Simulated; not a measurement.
**MnO2: magnetic states**

The task, for MnO2: find which magnetic order is lowest.

Program: an electronic-structure code. Level of theory: DFT PBE+U, scalar-relativistic, plane waves, PAW. These are calculated values, not measurements.

### 1 The starting structure

The structure is trigonal, space group R-3m (No. 166). Conventional cell: a = 2.857 Å, b = 2.857 Å, c = 13.752 Å, α = 90.00°, β = 90.00°, γ = 120.00°. Mn (site symmetry -3m) is surrounded by 6 O at 1.90 Å. Around O (site symmetry 3m) lie 3 Mn at 1.90 Å.

As a file:

```cif
data_structure
_symmetry_space_group_name_H-M 'P 1'
_symmetry_Int_Tables_number 1
_cell_length_a 4.8717
_cell_length_b 4.8717
_cell_length_c 4.8717
_cell_angle_alpha 34.101
_cell_angle_beta 34.101
_cell_angle_gamma 34.101
_cell_volume 32.40
loop_
_atom_site_label
_atom_site_type_symbol
_atom_site_fract_x
_atom_site_fract_y
_atom_site_fract_z
_atom_site_occupancy
Mn1 Mn 0.00000 0.00000 0.00000 1
O1 O 0.26436 0.26436 0.26436 1
O2 O 0.73564 0.73564 0.73564 1
```

Source of the structure: the Materials Project (structure only). It is taken as it stands there.

### 2 The base input

The input, input.yaml:

```yaml
crystal:
  lattice:
    - [1.4284348394, 0.824707239, 4.5839315268]
    - [-1.4284348394, 0.824707239, 4.5839315268]
    - [0.0, -1.6494144781, 4.5839315268]
  atoms:
    - { symbol: Mn, position: [0.0, 0.0, 0.0], spin: 3.03 }
    - { symbol: O, position: [0.26436449, 0.26436449, 0.26436449] }
    - { symbol: O, position: [0.73563551, 0.73563551, 0.73563551] }
basis:
  ecutwfc: 420
kpoints:
  mp_grid: { grid: [12, 12, 12] }
hamiltonian:
  xc: pbe
  hubbard: { sites: [{ species: Mn, l: d, u_eff: 3.9 }] }
scf:
  occupations: { method: gaussian, width: 0.02 }
output:
  forces: true
  stress: true
  eigenvalues: true
  populations: true
  write_density: true
  write_potential: true
  elf: true
  volumetric_format: npy
magnetization:
  spin_polarized: true
```

Its results, from an earlier run: -1677.0471 eV/atom at zero smearing, pressure 10.22 GPa, largest force 0.458 eV/Å, gap on the mesh 1.97 eV, site moments Mn +2.75, O -0.09 (×2) μB, in 14 SCF cycles and 39 s.

### 3 Relaxation, start: no spin polarisation

input.yaml: that of step 2 with these lines changed.

```diff
@@ -6,3 +6,3 @@
   atoms:
-    - { symbol: Mn, position: [0.0, 0.0, 0.0], spin: 3.03 }
+    - { symbol: Mn, position: [0.0, 0.0, 0.0] }
     - { symbol: O, position: [0.26436449, 0.26436449, 0.26436449] }
@@ -22,8 +22,6 @@
   eigenvalues: true
-  populations: true
-  write_density: true
-  write_potential: true
-  elf: true
-  volumetric_format: npy
-magnetization:
-  spin_polarized: true
+relax:
+  adjacent_minimum: "off"
+  f_tol: 0.01
+  max_steps: 60
+  cell: { stress_tol: 0.05 }
```

Started as:

```console
dft run input.yaml --threads 1 --pin off --max-ram 2560MiB --backend cpu --events-out ev --progress --plain --runs-dir out
```

What it wrote:

```text
Warning: RAYON_NUM_THREADS=1 ignored (pool sized by the plan → 1); use --threads N
basis.fft_grid_basis auto: the FFT boxes are laid along the combinations [[1, 0, -1], [0, 1, -1], [0, 0, 1]] of the cell's own vectors, 2.857, 2.857 and 4.872 Å long. The dense box has 20×20×36 points. Along the cell's own vectors, as sized, it would have 36×36×36, 3.24 times as many. Of the 12 symmetry operations that the crystal satisfies within crystal.symmetry.tolerance (time reversal apart; of a slab, those that keep its plane) the dense box along the cell's own vectors carries 12, and the one as laid loses 8 of those. basis.fft_grid_basis: typed keeps the cell's own vectors: state it where this run's energies or levels are differenced outside the engine with another run's, or held beside a run that keeps those vectors.
Mn: projections on atomic orbitals take those of the free atom [Ne] 3s2 3p6 3d5 4s2, of charge +0.00 (hamiltonian.pseudopotentials.projection_atoms); the dataset's partial waves leave at most 9.0e-7 of an orbital's norm unspanned inside its sphere
O: projections on atomic orbitals take those of the free atom [He] 2s2 2p4, of charge +0.00 (hamiltonian.pseudopotentials.projection_atoms); the dataset's partial waves leave at most 1.9e-8 of an orbital's norm unspanned inside its sphere
Engine: dft, aarch64-unknown-linux-gnu
Pseudopotentials: kind: paw
Pseudopotential: Mn, paw, valence charge 15, recommended cutoff 420 eV (normal), Mn.paw
Pseudopotential: O, paw, valence charge 6, recommended cutoff 420 eV (normal), O.paw
Functional definition: PBE
  parameter kappa = 0.804
  parameter beta = 0.06672455060314922
  exchange = pbe_x(kappa = kappa, mu = beta*pi^2/3)
  correlation = pbe_c(beta = beta)
Crystal: 3 atoms, lattice volume = 32.400 Å³
Basis set: ecut = 420 eV, 651 PW (Γ), FFT grids on a1−a3, a2−a3, a3, exchange–correlation on 40×40×72 points (8 copies of the dense FFT grid, shifted against one another)
Bands: 18, of which v1, the nominal top of the filled ones, is band 14 counted from 1 (13 counted from 0)
Symmetry: 12 space group operations
Space group: R-3m (ITA 166), of the structure as read, at distance tolerance 3.2e-5 Å
k-points: 189 of 1728
Non-local potential: Mn, projectors of the file, l = 0: 3, l = 1: 2, l = 2: 3, l = 3: 1
Non-local potential: O, projectors of the file, l = 0: 2, l = 1: 2, l = 2: 1
PAW form: soft (Blöchl's): semilocal exchange-correlation on the pseudo side does not see the compensation charge
PAW one-centre angular grid: Mn, 590 points (default); XC on 64 Gauss nodes
PAW one-centre angular grid: O, 110 points (default); XC on 64 Gauss nodes
Initial density: superposition of atomic densities (chi_scale 0.1, normalization cell, long waves of neutral atoms under a Hubbard term (reshape's long-wave potential 0.12 eV rms, cloud 2.05 Å wide))
Initial wavefunctions: pseudopotential atomic-orbital guess
Functional: x = pbe(κ = 0.804, μ = 0.2195149727645171), c = pbe(β = 0.06672455060314922)
SCF iter   1: F=—  HF=-5032.237586 eV  |F-HF|=—  |Δ(HF+E_count)|=         —  Δρ=4.52e-1  dr2=7.09e1  ethr=3.10e-3  ⟨swp⟩=5.3  Hψ=14893  notcnv=0
preconditioner: auto → LDOS  [metal: Δε(μ)=0.009 eV  Ē_g=10.008 eV  σ=0.020 eV  W_gap=0.26  n_scr=8 (ndim 8)  ℏωp=28.4 eV  f_vac=0.085  D(μ)=2.14/eV (n_scr^D=28)  β→1.0]
SCF iter   2: F=—  HF=-5047.595476 eV  |F-HF|=—  |Δ(HF+E_count)|=    1.54e1  Δρ=6.75e-1  dr2=9.44e1  ethr=3.10e-3  ⟨swp⟩=6.3  Hψ=13425  notcnv=0  defer=104
SCF iter   3: F=—  HF=-5035.209126 eV  |F-HF|=—  |Δ(HF+E_count)|=    1.24e1  Δρ=4.47e-1  dr2=4.34e1  ethr=3.10e-3  ⟨swp⟩=4.2  Hψ=9951  notcnv=0  defer=81
SCF iter   4: F=—  HF=-5028.269550 eV  |F-HF|=—  |Δ(HF+E_count)|=    6.94e0  Δρ=1.08e-1  dr2=3.77e0  ethr=3.10e-3  ⟨swp⟩=4.2  Hψ=11085  notcnv=0  defer=75
SCF iter   5: F=—  HF=-5028.070338 eV  |F-HF|=—  |Δ(HF+E_count)|=   1.99e-1  Δρ=5.91e-2  dr2=3.55e-1  ethr=3.10e-3  ⟨swp⟩=2.5  Hψ=5767  notcnv=0  defer=46
SCF iter   6: F=—  HF=-5028.170378 eV  |F-HF|=—  |Δ(HF+E_count)|=   1.00e-1  Δρ=5.92e-2  dr2=3.47e-1  ethr=1.32e-3  ⟨swp⟩=2.0  Hψ=5690  notcnv=0  defer=43
SCF iter   7: F=—  HF=-5028.197929 eV  |F-HF|=—  |Δ(HF+E_count)|=   2.76e-2  Δρ=3.03e-2  dr2=1.19e-1  ethr=1.28e-3  ⟨swp⟩=2.2  Hψ=4177  notcnv=0  defer=43
SCF iter   8: F=—  HF=-5028.228375 eV  |F-HF|=—  |Δ(HF+E_count)|=   3.04e-2  Δρ=1.26e-2  dr2=1.14e-2  ethr=4.39e-4  ⟨swp⟩=2.0  Hψ=7999  notcnv=0  defer=56
SCF iter   9: F=—  HF=-5028.235370 eV  |F-HF|=—  |Δ(HF+E_count)|=   6.99e-3  Δρ=3.00e-3  dr2=8.73e-4  ethr=4.23e-5  ⟨swp⟩=2.8  Hψ=6900  notcnv=0  defer=56
SCF iter  10: F=—  HF=-5028.235925 eV  |F-HF|=—  |Δ(HF+E_count)|=   5.56e-4  Δρ=2.52e-3  dr2=1.73e-3  ethr=3.24e-6  ⟨swp⟩=2.4  Hψ=6318  notcnv=0  defer=56
SCF iter  11: F=—  HF=-5028.235774 eV  |F-HF|=—  |Δ(HF+E_count)|=   1.51e-4  Δρ=7.64e-4  dr2=5.65e-5  ethr=3.24e-6  ⟨swp⟩=2.4  Hψ=5103  notcnv=0  defer=56
SCF iter  12: F=—  HF=-5028.235832 eV  |F-HF|=—  |Δ(HF+E_count)|=   5.80e-5  Δρ=2.38e-4  dr2=6.63e-6  ethr=2.09e-7  ⟨swp⟩=2.2  Hψ=5964  notcnv=0  defer=56
SCF iter  13: F=—  HF=-5028.235832 eV  |F-HF|=—  |Δ(HF+E_count)|=   4.40e-8  Δρ=1.02e-4  dr2=1.51e-6  ethr=2.45e-8  ⟨swp⟩=2.2  Hψ=5928  notcnv=0  defer=56
SCF iter  14: F=—  HF=-5028.235832 eV  |F-HF|=—  |Δ(HF+E_count)|=   1.63e-7  Δρ=3.11e-5  dr2=1.59e-7  ethr=5.59e-9  ⟨swp⟩=2.1  Hψ=5147  notcnv=0  defer=56
SCF iter  15: F=—  HF=-5028.235832 eV  |F-HF|=—  |Δ(HF+E_count)|=   2.32e-8  Δρ=1.83e-5  dr2=1.05e-7  ethr=3.70e-10  ⟨swp⟩=6.3  Hψ=15505  notcnv=0
SCF iter  16: F=-5028.235832 eV  HF=-5028.235832 eV  |F-HF|=1.60e-9  |Δ(HF+E_count)|=   1.12e-8  Δρ=3.25e-6  dr2=2.75e-9  ethr=3.70e-10  ⟨swp⟩=4.0  Hψ=10738  notcnv=0
SCF 1 converged in 16 iterations: F = -5028.235832 eV  dr2 = 2.75e-9
relax step   1: F+E_penalty+E_count = -5028.23583238 eV  Δ(F+E_penalty+E_count) = +0.000e0 eV  max|allowed force component| = 1.410e-2 eV/Å  Δτ_max = 0.0000 Å  P = +0.706 GPa  Ω = 32.400 Å³  (16 SCF iters, dr2 threshold 1.00e-7 eV, accepted)
[... from here on, the SCF cycles and remarks between the steps are left out, and one step in 2 is shown ...]
relax step   2: F+E_penalty+E_count = -5028.23856356 eV  Δ(F+E_penalty+E_count) = -2.731e-3 eV  max|allowed force component| = 4.944e-2 eV/Å  Δτ_max = 0.0363 Å  P = +0.103 GPa  Ω = 33.638 Å³  energy of the carried Pulay correction = -5.786e-3 eV  (8 SCF iters, dr2 threshold 3.00e-7 eV, accepted)
relax step   4: F+E_penalty+E_count = -5028.23876719 eV  Δ(F+E_penalty+E_count) = -2.101e-4 eV  max|allowed force component| = 9.004e-4 eV/Å  Δτ_max = 0.0018 Å  P = -0.014 GPa  Ω = 33.725 Å³  energy of the carried Pulay correction = -6.187e-3 eV  (6 SCF iters, dr2 threshold 2.14e-7 eV, accepted)
relax step   6: F+E_penalty+E_count = -5028.24791221 eV  Δ(F+E_penalty+E_count) = +1.216e-3 eV  max|allowed force component| = 6.130e-2 eV/Å  Δτ_max = 0.0172 Å  P = -0.468 GPa  Ω = 34.541 Å³  energy of the carried Pulay correction = -4.275e-3 eV  (8 SCF iters, dr2 threshold 3.00e-7 eV, accepted)
relax step   8: F+E_penalty+E_count = -5028.24632262 eV  Δ(F+E_penalty+E_count) = -4.146e-4 eV  max|allowed force component| = 1.175e-3 eV/Å  Δτ_max = 0.0030 Å  P = -0.011 GPa  Ω = 34.935 Å³  energy of the carried Pulay correction = -6.629e-3 eV  (7 SCF iters, dr2 threshold 3.00e-7 eV, accepted)
relax step  10: F+E_penalty+E_count = -5028.25302741 eV  Δ(F+E_penalty+E_count) = +1.566e-3 eV  max|allowed force component| = 7.531e-4 eV/Å  Δτ_max = 0.0135 Å  P = +0.069 GPa  Ω = 35.488 Å³  energy of the carried Pulay correction = -2.775e-3 eV  (8 SCF iters, dr2 threshold 3.00e-7 eV, accepted)
relax step  12: F+E_penalty+E_count = -5028.25150899 eV  Δ(F+E_penalty+E_count) = +6.052e-4 eV  max|allowed force component| = 8.082e-5 eV/Å  Δτ_max = 0.0027 Å  P = +0.003 GPa  Ω = 35.795 Å³  energy of the carried Pulay correction = -4.460e-3 eV  (8 SCF iters, dr2 threshold 6.57e-9 eV, accepted)
relax step  14: F+E_penalty+E_count = -5028.25495979 eV  Δ(F+E_penalty+E_count) = +1.751e-3 eV  max|allowed force component| = 5.930e-3 eV/Å  Δτ_max = 0.0113 Å  P = +0.053 GPa  Ω = 36.264 Å³  energy of the carried Pulay correction = -2.282e-3 eV  (8 SCF iters, dr2 threshold 2.04e-7 eV, accepted)
relax step  16: F+E_penalty+E_count = -5028.25459955 eV  Δ(F+E_penalty+E_count) = +3.602e-4 eV  max|allowed force component| = 2.411e-3 eV/Å  Δτ_max = 0.0016 Å  P = +0.025 GPa  Ω = 36.340 Å³  energy of the carried Pulay correction = -2.674e-3 eV  (11 SCF iters, accepted)
relax step  18: F+E_penalty+E_count = -5028.25757998 eV  Δ(F+E_penalty+E_count) = -3.401e-3 eV  max|allowed force component| = 8.805e-4 eV/Å  Δτ_max = 0.0000 Å  P = +0.041 GPa  Ω = 36.422 Å³  stress off target by 1.75e-1 GPa  SCF on the basis re-selected at this cell (its energy is not comparable with the rows above)  (9 SCF iters)
relax step  20: F+E_penalty+E_count = -5028.25570767 eV  Δ(F+E_penalty+E_count) = +4.538e-4 eV  max|allowed force component| = 2.173e-4 eV/Å  Δτ_max = 0.0020 Å  P = +0.007 GPa  Ω = 36.868 Å³  energy of the carried Pulay correction = -2.115e-3 eV  (8 SCF iters, dr2 threshold 6.35e-9 eV, accepted)
relax step  22: F+E_penalty+E_count = -5028.25735565 eV  Δ(F+E_penalty+E_count) = +6.600e-4 eV  max|allowed force component| = 1.055e-5 eV/Å  Δτ_max = 0.0037 Å  P = +0.016 GPa  Ω = 37.032 Å³  energy of the carried Pulay correction = -7.407e-4 eV  (8 SCF iters, dr2 threshold 3.01e-8 eV, accepted)
relax step  24: F+E_penalty+E_count = -5028.25815597 eV  Δ(F+E_penalty+E_count) = -1.462e-3 eV  max|allowed force component| = 5.075e-4 eV/Å  Δτ_max = 0.0000 Å  P = +0.019 GPa  Ω = 37.179 Å³  stress off target by 6.99e-2 GPa  SCF on the basis re-selected at this cell (its energy is not comparable with the rows above)  (9 SCF iters)
relax step  26: F+E_penalty+E_count = -5028.25825238 eV  Δ(F+E_penalty+E_count) = -9.026e-4 eV  max|allowed force component| = 1.220e-3 eV/Å  Δτ_max = 0.0000 Å  P = +0.017 GPa  Ω = 37.369 Å³  stress off target by 5.55e-2 GPa  SCF on the basis re-selected at this cell (its energy is not comparable with the rows above)  (8 SCF iters)
relax step  28: F+E_penalty+E_count = -5028.25826961 eV  Δ(F+E_penalty+E_count) = -6.375e-4 eV  max|allowed force component| = 1.367e-3 eV/Å  Δτ_max = 0.0000 Å  P = +0.014 GPa  Ω = 37.515 Å³  stress off target by 4.18e-2 GPa  SCF on the basis re-selected at this cell (its energy is not comparable with the rows above)  (7 SCF iters)
[... 1 line left out ...]
SCF converged after 7 iterations
Free energy (F): -5028.258270 eV
Harris-Foulkes:  -5028.258270 eV  (|F-HF|=1.93e-10)
Internal energy: -5028.257637 eV  (E = F + TS)
E sigma→0 (E₀):  -5028.257953 eV
Entropy (-TS):   -0.000632 eV (-0.211 meV/atom)
Fermi energy:    5.543514 eV
--- Per-component energies (eV) ---
  E_band       = -415.335447
  E_kinetic    = 650.101728
  E_local      = -4413.901655  (includes V_loc(G=0)·N_el)
  E_nonlocal   = 331.985176
  E_hartree    = 1855.166732
  E_xc         = -260.389714
  E_vxc        = -332.698496  (∫ρ·V_xc dr)
  E_hubbard    = 3.367689  (on-site DFT+U / exact-exchange correction)
  E_vhub       = -3.465506  (the Hubbard potential's part of the band-sum identity)
  E_paw        = -1608.982476  (= ΣΔE_a)
  E_vpaw       = -357.694877  (= ΣTr[D̂ρ^β])
  E_aug_tail   = 0.004800  (compensation charges beyond the density's cutoff)
  E_ewald      = -1585.609917
  E_smearing   = -0.000632  (= −TS)
  E_closure    = -0.000000  (closes the sum)
  Σ components = -5028.258270   (vs F -5028.258270, Δ=0.00e0)
--- Forces (eV/Å), atoms counted from 1 ---
  atom   1  Mn     0.00000000     0.00000000     0.00000000
  atom   2  O     -0.00000000     0.00000000    -0.00136743
  atom   3  O      0.00000000    -0.00000000     0.00136743
  max |Σ_I F_I| component: 7.89e-31 eV/Å
--- Stress (GPa, compression-positive) ---
        0.000353      -0.000000      -0.000000
       -0.000000       0.000353      -0.000000
       -0.000000      -0.000000       0.041824
  P = ⅓ Tr σ = 0.0142 GPa (0.142 kbar)
--- Band table (eV; the first three rows and the last of 189) ---
  k-point 0: bands = ["-74.0570", "-43.3234", "-42.4337", "-42.4337", "-13.5744", "-11.5211", "0.5465", "0.8052", "0.8052", "3.8535", "3.8535", "4.2992", "4.4759", "4.4759", "7.5000", "9.8427", "9.8427", "12.6172"]
  k-point 1: bands = ["-74.0558", "-43.3215", "-42.4460", "-42.4365", "-13.4863", "-11.5365", "0.6405", "0.7147", "0.8732", "3.3790", "3.5077", "4.4073", "4.6733", "4.7946", "7.4967", "9.6450", "9.7872", "12.8982"]
  k-point 2: bands = ["-74.0523", "-43.3161", "-42.4796", "-42.4440", "-13.2382", "-11.5796", "0.4803", "0.9311", "1.0518", "2.5316", "3.0357", "4.5048", "4.9629", "5.1864", "7.4534", "9.2170", "9.6569", "13.6508"]
  k-point 188: bands = ["-74.0570", "-43.3234", "-42.4337", "-42.4337", "-13.5525", "-11.5594", "0.8073", "0.8073", "0.8281", "3.7559", "3.8542", "3.8542", "4.4684", "4.4684", "7.6065", "9.8468", "9.8468", "14.1158"]
Occupation matrices written to <dir>
--- Relaxed structure (20 steps of the walk, 19 accepted, 8 SCFs on fresh bases) ---
  F+E_penalty+E_count = -5028.25826961 eV   max|allowed force component| = 1.367e-3 eV/Å   (the final SCF, on the basis selected at the relaxed cell)
  cell:  # Å, volume = 37.5146 Å³
    - [1.4241985007343725, 0.8222613877590389, 5.339109334820824]
    - [-1.4241985007343725, 0.8222613877590389, 5.339109334820824]
    - [8.402374103592247e-33, -1.6445227755763145, 5.339109334811855]
  atoms:
    - { symbol: Mn, position: [6.832867356664893e-20, 6.832867356664913e-20, 6.832867356250526e-20] }
    - { symbol: O, position: [0.2735568001604795, 0.2735568001604795, 0.27355680016047945] }
    - { symbol: O, position: [0.7264431998395205, 0.7264431998395205, 0.7264431998395204] }
```

Run time: 5 min. Hardware: 1 thread of Arm Neoverse V1, shared host; peak memory 0.45 GiB.

The steps of the relaxation:

| step | E - E(step 1) (eV/cell) | largest force component (eV/Å) | pressure (GPa) | volume (Å³) |
| --- | --- | --- | --- | --- |
| 1 | 0.0000 | 0.0141 | 0.71 | 32.40 |
| 2 | -0.0027 | 0.0494 | 0.10 | 33.64 |
| 3 | -0.0027 | 0.0296 | 0.03 | 33.74 |
| 4 | -0.0029 | 0.0009 | -0.01 | 33.73 |
| 5 | -0.0133 | 0.0026 | 0.49 | 33.73 |
| 6 | -0.0121 | 0.0613 | -0.47 | 34.54 |
| 7 | -0.0101 | 0.0292 | 0.31 | 34.99 |
| 8 | -0.0105 | 0.0012 | -0.01 | 34.93 |
| 9 | -0.0188 | 0.0004 | 0.14 | 34.93 |
| 10 | -0.0172 | 0.0008 | 0.07 | 35.49 |
| 11 | -0.0163 | 0.0014 | 0.02 | 35.68 |
| 12 | -0.0157 | 0.0001 | 0.00 | 35.79 |
| 13 | -0.0209 | 0.0008 | 0.07 | 35.79 |
| 14 | -0.0191 | 0.0059 | 0.05 | 36.26 |
| 15 | -0.0183 | 0.0281 | -0.22 | 36.42 |
| 16 | -0.0188 | 0.0024 | 0.02 | 36.34 |
| 17 | -0.0183 | 0.0001 | 0.00 | 36.42 |
| 18 | -0.0217 | 0.0009 | 0.04 | 36.42 |
| 19 | -0.0203 | 0.0019 | 0.03 | 36.77 |
| 20 | -0.0199 | 0.0002 | 0.01 | 36.87 |
| 21 | -0.0222 | 0.0008 | 0.03 | 36.87 |
| 22 | -0.0215 | 0.0000 | 0.02 | 37.03 |
| 23 | -0.0209 | 0.0001 | 0.00 | 37.18 |
| 24 | -0.0223 | 0.0005 | 0.02 | 37.18 |
| 25 | -0.0215 | 0.0010 | 0.01 | 37.37 |
| 26 | -0.0224 | 0.0012 | 0.02 | 37.37 |
| 27 | -0.0218 | 0.0012 | 0.01 | 37.51 |
| 28 | -0.0224 | 0.0014 | 0.01 | 37.51 |

Step 1 is the start. Steps 5, 9, 13, 18, 21, 24, 26, 28 each repeat the geometry before them on a plane-wave basis chosen anew, so the energy can jump there without any move. Step 15 was tried and not accepted. The walk judges its steps with a correction for the finite basis (Pulay term) that this column leaves out, so accepted steps can climb here and lower ones be refused.

Lengths and angles in the start's conventional setting:

|  | before | after | change |
| --- | --- | --- | --- |
| a (Å) | 2.857 | 2.848 | -0.3 % |
| b (Å) | 2.857 | 2.848 | -0.3 % |
| c (Å) | 13.752 | 16.017 | +16.5 % |
| volume (Å³/atom) | 10.80 | 12.50 | +15.8 % |
| shortest distance (Å) | 1.903 | 1.903 | 0.0 % |
| space group (0.01 Å) | R-3m | R-3m | same |

The end holds layers, chains or molecules that no bond joins, and this functional has no dispersion term, so the space between them comes out too large.

The run keeps the 12 symmetry operations of the start, so it could not have lowered the symmetry.

This run gives -1676.0860 eV/atom at zero smearing, volume 12.50 Å³/atom and no gap on the mesh. The log warns that the count of filled bands differs between k-points.

(Continued in part 2 of 3.)
